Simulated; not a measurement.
# CH₇FSi₂: single points with varied inputs

How do the results and run time of CH₇FSi₂ respond when the settings are drawn wide?

Program: an electronic-structure code, Gaussian basis. Level of theory: the settings change from run to run. These are calculated values, not measurements.

### Step 1. The relaxed structure

The geometry comes from an earlier relaxation with PBE0-D4 in a triple-zeta def2 set; it is a stationary point, not always the lowest conformer.

SMILES `C[SiH2][SiH2]F`, 11 atoms, charge 0, spin multiplicity 1.

Atoms are counted from 1 here; the program's logs count them from 0.

Bond lengths: C1–Si2 1.875 Å, C1–H5 1.092 Å, C1–H6 1.092 Å, C1–H7 1.092 Å, Si2–Si3 2.344 Å, Si2–H8 1.490 Å, Si2–H9 1.492 Å, Si3–F4 1.610 Å, Si3–H10 1.489 Å, Si3–H11 1.487 Å. Angles: Si2–C1–H5 110.6°, Si2–C1–H6 110.7°, Si2–C1–H7 110.8°, H5–C1–H6 108.2°, H5–C1–H7 108.1°, H6–C1–H7 108.2°, C1–Si2–Si3 111.7°, C1–Si2–H8 110.7°, C1–Si2–H9 110.8°, Si3–Si2–H8 109.0°, Si3–Si2–H9 106.9°, H8–Si2–H9 107.7°, Si2–Si3–F4 109.6°, Si2–Si3–H10 111.6°, Si2–Si3–H11 112.3°, F4–Si3–H10 107.1°, F4–Si3–H11 107.6°, H10–Si3–H11 108.4°.

### Step 2. MP2/6-31++G**

Contents of in.yaml:

```yaml
crystal:
  periodic: [false, false, false]
  atoms:
    - {symbol: C, position_ang: [-0.851345, 1.512436, 0.040293]}
    - {symbol: Si, position_ang: [-0.422912, -0.172684, 0.742588]}
    - {symbol: Si, position_ang: [1.155895, -1.287809, -0.582538]}
    - {symbol: F, position_ang: [0.587937, -1.444531, -2.081320]}
    - {symbol: H, position_ang: [-1.267097, 1.414962, -0.964788]}
    - {symbol: H, position_ang: [-1.589447, 2.016010, 0.668185]}
    - {symbol: H, position_ang: [0.036265, 2.145867, -0.018756]}
    - {symbol: H, position_ang: [-1.643076, -1.019796, 0.857805]}
    - {symbol: H, position_ang: [0.169316, -0.043822, 2.105659]}
    - {symbol: H, position_ang: [2.431522, -0.525886, -0.674510]}
    - {symbol: H, position_ang: [1.458242, -2.651647, -0.071918]}
basis:
  gaussian: {orbitals: "6-31++G**"}
hamiltonian: {xc: {name: HF}}
correlation: {method: mp2}
output: {forces: true}
```

Launch:

```
dft run in.yaml --threads 4 --pin off --events-out ev --progress --plain --max-ram 10444MiB
```

The log of the run, cut to the lines that bear on the results:

```text
Functional definition: HF
  name "HF"
  cite "Fock, Z. Phys. 61, 126 (1930) doi:10.1007/BF01340294"
  parent pbe
[...]
1099 factors; integrals over basis functions are off by at most 1.3e-3 eV
[...]
mean field -19572.90902259 eV, -719.2911395858 hartree, gradient 7.2e-6 eV, S^2 0.000000; 0 other end points of the search recorded, 0 dependent functions left out
12 core orbitals not correlated: weight in the atoms' cores, before any rotation towards them, 1.000 or more for the frozen orbitals, at most 0.000 for the correlated occupied ones
reference -19572.90902259 eV, -719.2911395858 hartree; 13, 13 occupied and 101, 101 virtual orbitals, 1099 factors
second order -14.06123370 eV of doubles, -0.00000000 eV of singles
[...]
Total energy: -19586.97025629 eV, -719.8078803934 hartree
Atom 0 at    -0.851345     1.512436     0.040293 Å, force    -0.052558     0.193979    -0.079825 eV/Å
Atom 1 at    -0.422912    -0.172684     0.742588 Å, force    -0.032429    -0.316513     0.281892 eV/Å
Atom 2 at     1.155895    -1.287809    -0.582538 Å, force     0.662652     0.013633     1.162152 eV/Å
Atom 3 at     0.587937    -1.444531    -2.081320 Å, force    -0.422458    -0.109904    -1.104912 eV/Å
Atom 4 at    -1.267097     1.414962    -0.964788 Å, force     0.017705     0.033873     0.074238 eV/Å
Atom 5 at    -1.589447     2.016010     0.668185 Å, force     0.056899    -0.012389    -0.066886 eV/Å
Atom 6 at     0.036265     2.145867    -0.018756 Å, force    -0.078516    -0.021608    -0.000735 eV/Å
Atom 7 at    -1.643076    -1.019796     0.857805 Å, force     0.166116     0.128376    -0.021804 eV/Å
Atom 8 at     0.169316    -0.043822     2.105659 Å, force    -0.085251     0.001434    -0.180991 eV/Å
Atom 9 at     2.431522    -0.525886    -0.674510 Å, force    -0.189200    -0.116205     0.015785 eV/Å
Atom 10 at     1.458242    -2.651647    -0.071918 Å, force    -0.042961     0.205324    -0.078914 eV/Å
Dipole moment:    -0.004644     0.208083     0.258429 e Å
```

Wall time 1.9 s (4 threads of AMD EPYC 7B13, shared host); peak memory 0.32 GiB.

Largest force 1.338 eV/Å, dipole 1.59 D.

### Step 3. wPBEh/6-31G

Options: charge +1, multiplicity 2.

Edit in.yaml of step 2 so:

```diff
@@ -15,5 +15,6 @@
 basis:
-  gaussian: {orbitals: "6-31++G**"}
-hamiltonian: {xc: {name: HF}}
-correlation: {method: mp2}
+  gaussian: {orbitals: 6-31G}
+total_charge: 1
+magnetization: {spin_polarized: true, initial_magnetization: 1}
+hamiltonian: {xc: {name: wPBEh}}
 output: {forces: true}
```

Same command.

The log of the run, cut to the lines that bear on the results:

```text
Functional definition: wPBEh
  name "wPBEh"
  cite "Heyd, Scuseria & Ernzerhof, J. Chem. Phys. 118, 8207 (2003) doi:10.1063/1.1564060"
  cite "Krukau, Vydrov, Izmaylov & Scuseria, J. Chem. Phys. 125, 224106 (2006) doi:10.1063/1.2404663"
  cite "Heyd & Scuseria, J. Chem. Phys. 120, 7274 (2004) doi:10.1063/1.1668634"
  cite "Ernzerhof & Perdew, J. Chem. Phys. 109, 3313 (1998) doi:10.1063/1.476928"
  cite "Perdew, Burke & Ernzerhof, Phys. Rev. Lett. 77, 3865 (1996) doi:10.1103/PhysRevLett.77.3865"
  parent pbe
[...]
706 factors; integrals over basis functions are off by at most 2.0e-4 eV
132 factors; integrals over basis functions are off by at most 3.4e-7 eV
[...]
mean field -19601.16598782 eV, -720.3295639050 hartree, gradient 4.2e-5 eV, S^2 0.751766; 3 other end points of the search recorded, 0 dependent functions left out
[...]
Atom 1 at    -0.422912    -0.172684     0.742588 Å, force    -2.377411     1.409559     2.180771 eV/Å
Atom 2 at     1.155895    -1.287809    -0.582538 Å, force     3.163265    -1.133526     0.713743 eV/Å
Atom 3 at     0.587937    -1.444531    -2.081320 Å, force    -1.381459    -0.051614    -2.397565 eV/Å
Atom 4 at    -1.267097     1.414962    -0.964788 Å, force    -0.126022     0.162048    -0.046931 eV/Å
Atom 5 at    -1.589447     2.016010     0.668185 Å, force    -0.268435    -0.208575     0.520142 eV/Å
Atom 6 at     0.036265     2.145867    -0.018756 Å, force    -0.054561     0.196546     0.008811 eV/Å
Atom 7 at    -1.643076    -1.019796     0.857805 Å, force     0.094459    -0.578556    -0.337765 eV/Å
Atom 8 at     0.169316    -0.043822     2.105659 Å, force     0.631584    -0.310091    -0.007015 eV/Å
Atom 9 at     2.431522    -0.525886    -0.674510 Å, force    -0.095749     0.732075     0.218953 eV/Å
Atom 10 at     1.458242    -2.651647    -0.071918 Å, force    -0.569016    -0.277964     0.531582 eV/Å
Dipole moment:     0.129491     0.156620     0.639238 e Å
```

It took 2 s on 4 threads of AMD EPYC 7B13, shared host.

Largest force 3.521 eV/Å, ⟨S²⟩ 0.752.

### Step 4. r2SCANh/6-31G*

This run has D4 dispersion, high accuracy.

Edit in.yaml of step 3 so:

```diff
@@ -15,6 +15,4 @@
 basis:
-  gaussian: {orbitals: 6-31G}
-total_charge: 1
-magnetization: {spin_polarized: true, initial_magnetization: 1}
-hamiltonian: {xc: {name: wPBEh}}
-output: {forces: true}
+  gaussian: {orbitals: "6-31G*"}
+hamiltonian: {xc: {name: r2SCANh}, dispersion: d4}
+accuracy: high
```

Launched as before.

The log of the run, cut to the lines that bear on the results:

```text
Functional definition: r2SCANh
  name "r2SCANh"
  cite "Bursch, Neugebauer, Ehlert & Grimme, J. Chem. Phys. 156, 134105 (2022) doi:10.1063/5.0086040"
  cite "Furness, Kaplan, Ning, Perdew & Sun, J. Phys. Chem. Lett. 11, 8208 (2020) doi:10.1021/acs.jpclett.0c02405"
  cite "Furness, Kaplan, Ning, Perdew & Sun, J. Phys. Chem. Lett. 11, 9248 (2020) doi:10.1021/acs.jpclett.0c03077"
  parent r2scan
[...]
1870 factors; integrals over basis functions are off by at most 4.1e-9 eV
[...]
mean field -19620.13814823 eV, -721.0267779403 hartree, gradient 7.9e-9 eV, S^2 0.000000; 0 other end points of the search recorded, 0 dependent functions left out
reference -19620.13814907 eV, -721.0267779712 hartree; 25, 25 occupied and 57, 57 virtual orbitals, 1870 factors
Total energy: -19620.19412963 eV, -721.0288352186 hartree
```

Wall time 3.6 s (4 threads of AMD EPYC 7B13, shared host); peak memory 0.37 GiB.

### Step 5. wB97M-V/STO-3G

This run has atoms shaken by 0.15 Å, finite nuclei, the search for lower states set to off.

Contents of in.yaml:

```yaml
crystal:
  periodic: [false, false, false]
  atoms:
    - {symbol: C, position_ang: [-0.755164, 1.481245, -0.070117]}
    - {symbol: Si, position_ang: [-0.447117, -0.261007, 0.681401]}
    - {symbol: Si, position_ang: [1.093898, -1.271182, -0.495106]}
    - {symbol: F, position_ang: [0.477570, -1.368402, -2.092681]}
    - {symbol: H, position_ang: [-1.344721, 1.316346, -1.062466]}
    - {symbol: H, position_ang: [-1.645715, 2.038329, 0.650784]}
    - {symbol: H, position_ang: [0.074225, 2.052438, -0.053605]}
    - {symbol: H, position_ang: [-1.622623, -1.157636, 0.751336]}
    - {symbol: H, position_ang: [0.230693, 0.064547, 2.103200]}
    - {symbol: H, position_ang: [2.397039, -0.727923, -0.608618]}
    - {symbol: H, position_ang: [1.468790, -2.753548, 0.186444]}
basis:
  gaussian: {orbitals: STO-3G, nuclear_model: gaussian}
hamiltonian: {xc: {name: wB97M-V}}
scf: {lower_state_search: off}
output: {forces: true}
```

Launched as before.

The log of the run, cut to the lines that bear on the results:

```text
Functional definition: wB97M-V
  name "wB97M-V"
  cite "Mardirossian & Head-Gordon, J. Chem. Phys. 144, 214110 (2016) doi:10.1063/1.4952647"
  cite "Becke, J. Chem. Phys. 107, 8554 (1997) doi:10.1063/1.475007"
  cite "Vydrov & Van Voorhis, J. Chem. Phys. 133, 244103 (2010) doi:10.1063/1.3521275"
  # Of w^i u^j: cxij and so on, Table III.
[...]
  gx(w, u) = 1 - cx + cx01*u + cx10*w
  gss(w, u) = css00 + css04*u^4 + css10*w + css20*w^2 + css43*w^4*u^3
  gos(w, u) = cos00 + cos10*w + (cos20 + cos21*u)*w^2 + (cos60 + cos61*u)*w^6
[...]
      + integral(e_c_pw_mod_opposite_spin*gos(b97_w_opposite, b97_u_opposite)) + vv10(b, c)
[...]
427 factors; integrals over basis functions are off by at most 2.7e-5 eV
188 factors; integrals over basis functions are off by at most 1.9e-6 eV
[...]
Atom 2 at     1.093898    -1.271182    -0.495106 Å, force     0.517209    -4.528174    -0.912567 eV/Å
Atom 3 at     0.477570    -1.368402    -2.092681 Å, force     0.798190    -0.274850     1.640811 eV/Å
Atom 4 at    -1.344721     1.316346    -1.062466 Å, force     2.023318     0.937442     1.596102 eV/Å
Atom 5 at    -1.645715     2.038329     0.650784 Å, force     3.517798    -1.846009    -2.507731 eV/Å
Atom 6 at     0.074225     2.052438    -0.053605 Å, force     3.612274     2.671834    -0.660725 eV/Å
Atom 7 at    -1.622623    -1.157636     0.751336 Å, force     0.617885     0.895062     0.135361 eV/Å
Atom 8 at     0.230693     0.064547     2.103200 Å, force    -1.686625    -0.938601    -2.595769 eV/Å
Atom 9 at     2.397039    -0.727923    -0.608618 Å, force     0.522705     0.780461     0.061605 eV/Å
Atom 10 at     1.468790    -2.753548     0.186444 Å, force    -1.161743     3.159757    -1.759701 eV/Å
Dipole moment:    -0.092717     0.087694     0.140181 e Å
Checks for a lower state left out: stability, starts, cluster_reference, orbital_swaps, neighbouring_geometries, increment
```

Wall time 1.1 s (4 threads of AMD EPYC 7B13, shared host).

Largest force 10.208 eV/Å, dipole 0.91 D.

(Part 1 of 2 ends here.)
